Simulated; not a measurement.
# The silver atom (doublet): density functionals in def2-QZVPP

What do functionals of several rungs give for the silver atom (doublet)?

Computed with an electronic-structure code, Gaussian basis. Level: def2-QZVPP, all electrons in the functionals, frozen cores in the correlation of double hybrids and RPA.

Plan: SPW92, PBE, BLYP, revPBE, r2SCAN, B97M-V, PBE0, B3LYP, r2SCANh, r2SCAN0, BHLYP, CAM-B3LYP, wB97X-V, wB97M-V, HSE06, B2PLYP, PBE-QIDH.

## Step 1: The atom

A free atom, in its lowest state of this spin that the program finds. No spin-orbit coupling is included. Elements past krypton take def2 core potentials.

1 atom, charge 0, spin multiplicity 2.

No dispersion term is added; B97M-V, wB97X-V, wB97M-V hold VV10 nonlocal correlation. B3LYP takes the VWN-RPA correlation. HSE06 is the plane-wave form.

## Step 2: SPW92 (unrestricted)

The input, in.yaml:

```yaml
crystal:
  periodic: [false, false, false]
  atoms:
    - {symbol: Ag, position_ang: [0.000000, 0.000000, 0.000000]}
basis:
  gaussian: {orbitals: "def2-QZVPP.json"}
magnetization: {spin_polarized: true, initial_magnetization: 1}
hamiltonian: {xc: {name: SPW92}}
```

On the command line:

```bash
dft run in.yaml --threads 1 --pin off --events-out ev --progress --plain --max-ram 2611MiB
```

The program printed:

```text
Functional definition: SPW92
  name "SPW92"
  cite "Dirac, Proc. Camb. Phil. Soc. 26, 376 (1930) doi:10.1017/S0305004100016108"
  cite "Slater, Phys. Rev. 81, 385 (1951) doi:10.1103/PhysRev.81.385"
  cite "Perdew & Wang, Phys. Rev. B 45, 13244 (1992) doi:10.1103/PhysRevB.45.13244"
  exchange = slater_x
  correlation = pw_c
406 factors; their error is unknown
mean field evaluation 1: about -3991.1469 eV, gradient 1.7e1 eV
mean field evaluation 2: about -3988.4165 eV, gradient 3.8e1 eV
mean field evaluation 4: about -3992.0756 eV, gradient 5.9e-2 eV
mean field evaluation 8: about -3992.0741 eV, gradient 7.5e-4 eV
mean field -3992.07406538 eV, -146.7060159776 hartree, gradient 3.1e-6 eV, S^2 0.750927; 0 other end points of the search recorded, 0 dependent functions left out
reference -3992.07409618 eV, -146.7060171097 hartree; 10, 9 occupied and 78, 79 virtual orbitals, 406 factors
Total energy: -3992.07409618 eV, -146.7060171097 hartree
```

Wall time 0.87 s (1 thread of Intel Xeon, shared host).

From the report: ⟨S²⟩ of the determinant 0.751 (pure doublet: 0.75).

## Step 3: PBE (unrestricted)

Changes to in.yaml since step 2:

```diff
@@ -7,2 +7,3 @@
 magnetization: {spin_polarized: true, initial_magnetization: 1}
-hamiltonian: {xc: {name: SPW92}}
+hamiltonian: {xc: {name: PBE}}
+output: {orbitals: {seedname: orbitals}}
```

Launched as before.

The program printed:

```text
Functional definition: PBE
  name "PBE"
  cite "Perdew, Burke & Ernzerhof, Phys. Rev. Lett. 77, 3865 (1996) doi:10.1103/PhysRevLett.77.3865"
  parent pbe
  parameter kappa = 0.804
  parameter beta = 0.06672455060314922
  exchange = pbe_x(kappa = kappa, mu = beta*pi^2/3)
  correlation = pbe_c(beta = beta)
406 factors; their error is unknown
mean field evaluation 1: about -3998.2723 eV, gradient 2.2e1 eV
mean field evaluation 2: about -3993.6909 eV, gradient 4.9e1 eV
mean field evaluation 4: about -3999.6898 eV, gradient 1.1e-1 eV
mean field evaluation 8: about -3999.6883 eV, gradient 7.3e-4 eV
mean field -3999.68832574 eV, -146.9858348848 hartree, gradient 6.4e-6 eV, S^2 0.751282; 0 other end points of the search recorded, 0 dependent functions left out
reference -3999.68836376 eV, -146.9858362821 hartree; 10, 9 occupied and 78, 79 virtual orbitals, 406 factors
Total energy: -3999.68836376 eV, -146.9858362821 hartree
```

Wall time 1.4 s (1 thread of Intel Xeon, shared host).

From the report: ⟨S²⟩ of the determinant 0.751 (pure doublet: 0.75).

## Step 4: BLYP (unrestricted)

Changes to in.yaml since step 3:

```diff
@@ -7,3 +7,2 @@
 magnetization: {spin_polarized: true, initial_magnetization: 1}
-hamiltonian: {xc: {name: PBE}}
-output: {orbitals: {seedname: orbitals}}
+hamiltonian: {xc: {name: BLYP}}
```

Launched as before.

The program printed:

```text
Functional definition: BLYP
  name "BLYP"
  cite "Becke, Phys. Rev. A 38, 3098 (1988) doi:10.1103/PhysRevA.38.3098"
  cite "Lee, Yang & Parr, Phys. Rev. B 37, 785 (1988) doi:10.1103/PhysRevB.37.785"
  parameter beta = 0.0042
  parameter a = 0.04918
  parameter b = 0.132
  parameter c = 0.2533
  parameter d = 0.349
  exchange = b88_x(beta = beta)
  correlation = lyp_c(a = a, b = b, c = c, d = d)
406 factors; their error is unknown
mean field evaluation 1: about -3997.1902 eV, gradient 2.2e1 eV
mean field evaluation 2: about -3980.8728 eV, gradient 7.2e1 eV
mean field evaluation 4: about -3998.6164 eV, gradient 6.0e-1 eV
mean field evaluation 8: about -3998.6156 eV, gradient 7.7e-4 eV
mean field -3998.61564782 eV, -146.9464146983 hartree, gradient 1.3e-5 eV, S^2 0.750646; 0 other end points of the search recorded, 0 dependent functions left out
reference -3998.61585893 eV, -146.9464224566 hartree; 10, 9 occupied and 78, 79 virtual orbitals, 406 factors
Total energy: -3998.61585893 eV, -146.9464224566 hartree
```

Run time: 1.6 s. Hardware: 1 thread of Intel Xeon, shared host.

From the report: ⟨S²⟩ of the determinant 0.751 (pure doublet: 0.75).

## Step 5: revPBE (unrestricted)

Changes to in.yaml since step 4:

```diff
@@ -7,2 +7,2 @@
 magnetization: {spin_polarized: true, initial_magnetization: 1}
-hamiltonian: {xc: {name: BLYP}}
+hamiltonian: {xc: {name: revPBE}}
```

Same command.

The program printed:

```text
Functional definition: revPBE
  name "revPBE"
  cite "Zhang & Yang, Phys. Rev. Lett. 80, 890 (1998) doi:10.1103/PhysRevLett.80.890"
  cite "Perdew, Burke & Ernzerhof, Phys. Rev. Lett. 77, 3865 (1996) doi:10.1103/PhysRevLett.77.3865"
  parameter kappa = 1.245
  parameter beta = 0.06672455060314922
  exchange = pbe_x(kappa = kappa, mu = beta*pi^2/3)
  correlation = pbe_c(beta = beta)
406 factors; their error is unknown
mean field evaluation 1: about -3999.5540 eV, gradient 2.3e1 eV
mean field evaluation 2: about -3994.6530 eV, gradient 5.0e1 eV
mean field evaluation 4: about -4001.0587 eV, gradient 1.3e-1 eV
mean field evaluation 8: about -4001.0572 eV, gradient 6.4e-4 eV
mean field -4001.05719837 eV, -147.0361400260 hartree, gradient 9.6e-6 eV, S^2 0.751555; 0 other end points of the search recorded, 0 dependent functions left out
reference -4001.05724523 eV, -147.0361417483 hartree; 10, 9 occupied and 78, 79 virtual orbitals, 406 factors
Total energy: -4001.05724523 eV, -147.0361417483 hartree
```

Run time: 1.6 s. Hardware: 1 thread of Intel Xeon, shared host.

From the report: ⟨S²⟩ of the determinant 0.752 (pure doublet: 0.75).

## Step 6: r2SCAN (unrestricted)

Changes to in.yaml since step 5:

```diff
@@ -7,2 +7,2 @@
 magnetization: {spin_polarized: true, initial_magnetization: 1}
-hamiltonian: {xc: {name: revPBE}}
+hamiltonian: {xc: {name: r2SCAN}}
```

Same command.

The program printed:

```text
Functional definition: r2SCAN
  name "r2SCAN"
  cite "Furness, Kaplan, Ning, Perdew & Sun, J. Phys. Chem. Lett. 11, 8208 (2020) doi:10.1021/acs.jpclett.0c02405"
  cite "Furness, Kaplan, Ning, Perdew & Sun, J. Phys. Chem. Lett. 11, 9248 (2020) doi:10.1021/acs.jpclett.0c03077"
  parent r2scan
  parameter k0 = 0.174
  parameter k1 = 0.065
  parameter a1 = 4.9479
  exchange = r2scan_x(k0 = k0, k1 = k1, a1 = a1)
  correlation = r2scan_c
406 factors; their error is unknown
mean field evaluation 1: about -3998.9832 eV, gradient 2.4e1 eV
mean field evaluation 2: about -3995.2368 eV, gradient 4.7e1 eV
mean field evaluation 4: about -4000.5805 eV, gradient 1.9e-1 eV
mean field evaluation 8: about -4000.5814 eV, gradient 1.4e-3 eV
mean field -4000.58140197 eV, -147.0186548311 hartree, gradient 3.0e-6 eV, S^2 0.752981; 0 other end points of the search recorded, 0 dependent functions left out
reference -4000.58142318 eV, -147.0186556102 hartree; 10, 9 occupied and 78, 79 virtual orbitals, 406 factors
Total energy: -4000.58142318 eV, -147.0186556102 hartree
```

Run time: 3 s. Hardware: 1 thread of Intel Xeon, shared host.

From the report: ⟨S²⟩ of the determinant 0.753 (pure doublet: 0.75).

## Step 7: B97M-V (unrestricted)

Changes to in.yaml since step 6:

```diff
@@ -7,2 +7,2 @@
 magnetization: {spin_polarized: true, initial_magnetization: 1}
-hamiltonian: {xc: {name: r2SCAN}}
+hamiltonian: {xc: {name: B97M-V}}
```

Same command.

The program printed, shortened:

```text
Functional definition: B97M-V
  name "B97M-V"
  cite "Mardirossian & Head-Gordon, J. Chem. Phys. 142, 074111 (2015) doi:10.1063/1.4907719"
  cite "Becke, J. Chem. Phys. 107, 8554 (1997) doi:10.1063/1.475007"
  cite "Vydrov & Van Voorhis, J. Chem. Phys. 133, 244103 (2010) doi:10.1063/1.3521275"
  # Of w^i u^j: cxij and so on, Table III.
[...]
  gx(w, u) = cx00 + cx01*u + cx02*u^2 + (cx10 + cx11*u)*w
  gss(w, u) = css00 + css02*u^2 + css10*w + (css32*w^3 + css42*w^4)*u^2
  gos(w, u) = cos00 + cos01*u + cos03*u^3 + cos10*w + cos32*w^3*u^2
[...]
      + integral(e_c_pw_mod_opposite_spin*gos(b97_w_opposite, b97_u_opposite)) + vv10(b, c)
406 factors; their error is unknown
[...]
mean field -3999.08107591 eV, -146.9635188650 hartree, gradient 1.5e-5 eV, S^2 0.751051; 0 other end points of the search recorded, 0 dependent functions left out
reference -3999.08112794 eV, -146.9635207771 hartree; 10, 9 occupied and 78, 79 virtual orbitals, 406 factors
Total energy: -3999.08112794 eV, -146.9635207771 hartree
```

Run time: 4.8 s. Hardware: 1 thread of Intel Xeon, shared host.

From the report: ⟨S²⟩ of the determinant 0.751 (pure doublet: 0.75).

## Step 8: PBE0 (unrestricted)

Changes to in.yaml since step 7:

```diff
@@ -7,2 +7,3 @@
 magnetization: {spin_polarized: true, initial_magnetization: 1}
-hamiltonian: {xc: {name: B97M-V}}
+hamiltonian: {xc: {name: PBE0}}
+output: {orbitals: {seedname: orbitals}}
```

The command is unchanged.

The program printed:

```text
Functional definition: PBE0
  name "PBE0"
  cite "Adamo & Barone, J. Chem. Phys. 110, 6158 (1999) doi:10.1063/1.478522"
  cite "Perdew, Burke & Ernzerhof, Phys. Rev. Lett. 77, 3865 (1996) doi:10.1103/PhysRevLett.77.3865"
  parent pbe
  parameter a = 0.25
  parameter kappa = 0.804
  parameter beta = 0.06672455060314922
  exchange = (1 - a)*pbe_x(kappa = kappa, mu = beta*pi^2/3) + a*exact_x
  correlation = pbe_c(beta = beta)
458 factors; their error is unknown
mean field evaluation 1: about -3997.6594 eV, gradient 2.3e1 eV
mean field evaluation 2: about -3995.6783 eV, gradient 3.8e1 eV
mean field evaluation 4: about -3999.1610 eV, gradient 6.9e-2 eV
mean field evaluation 8: about -3999.2111 eV, gradient 2.6e-3 eV
mean field -3999.21112018 eV, -146.9682979038 hartree, gradient 2.1e-5 eV, S^2 0.751314; 0 other end points of the search recorded, 0 dependent functions left out
reference -3999.21114844 eV, -146.9682989424 hartree; 10, 9 occupied and 78, 79 virtual orbitals, 458 factors
Total energy: -3999.21114844 eV, -146.9682989424 hartree
```

It took 1.7 s on 1 thread of Intel Xeon, shared host.

From the report: ⟨S²⟩ of the determinant 0.751 (pure doublet: 0.75).

## Step 9: B3LYP (unrestricted)

Changes to in.yaml since step 8:

```diff
@@ -7,3 +7,2 @@
 magnetization: {spin_polarized: true, initial_magnetization: 1}
-hamiltonian: {xc: {name: PBE0}}
-output: {orbitals: {seedname: orbitals}}
+hamiltonian: {xc: {name: B3LYP}}
```

The command is unchanged.

The program printed:

```text
Functional definition: B3LYP
  name "B3LYP"
  cite "Stephens, Devlin, Chabalowski & Frisch, J. Phys. Chem. 98, 11623 (1994) doi:10.1021/j100096a001"
  cite "Becke, Phys. Rev. A 38, 3098 (1988) doi:10.1103/PhysRevA.38.3098"
  cite "Lee, Yang & Parr, Phys. Rev. B 37, 785 (1988) doi:10.1103/PhysRevB.37.785"
  cite "Vosko, Wilk & Nusair, Can. J. Phys. 58, 1200 (1980) doi:10.1139/p80-159"
  parameter a0 = 0.2
  parameter ax = 0.72
  parameter ac = 0.81
  exchange = (1 - a0 - ax)*slater_x + ax*b88_x + a0*exact_x
  correlation = (1 - ac)*vwn_rpa_c + ac*lyp_c
431 factors; their error is unknown
mean field evaluation 1: about -3999.3835 eV, gradient 2.3e1 eV
mean field evaluation 2: about -3996.7187 eV, gradient 4.2e1 eV
mean field evaluation 4: about -4000.8836 eV, gradient 5.8e-2 eV
mean field evaluation 8: about -4000.9232 eV, gradient 1.6e-3 eV
mean field -4000.92324304 eV, -147.0312172585 hartree, gradient 2.8e-5 eV, S^2 0.750612; 0 other end points of the search recorded, 0 dependent functions left out
reference -4000.92340166 eV, -147.0312230875 hartree; 10, 9 occupied and 78, 79 virtual orbitals, 431 factors
Total energy: -4000.92340166 eV, -147.0312230875 hartree
```

Wall time 1.9 s (1 thread of Intel Xeon, shared host).

From the report: ⟨S²⟩ of the determinant 0.751 (pure doublet: 0.75).

[end of part 1 of 2]
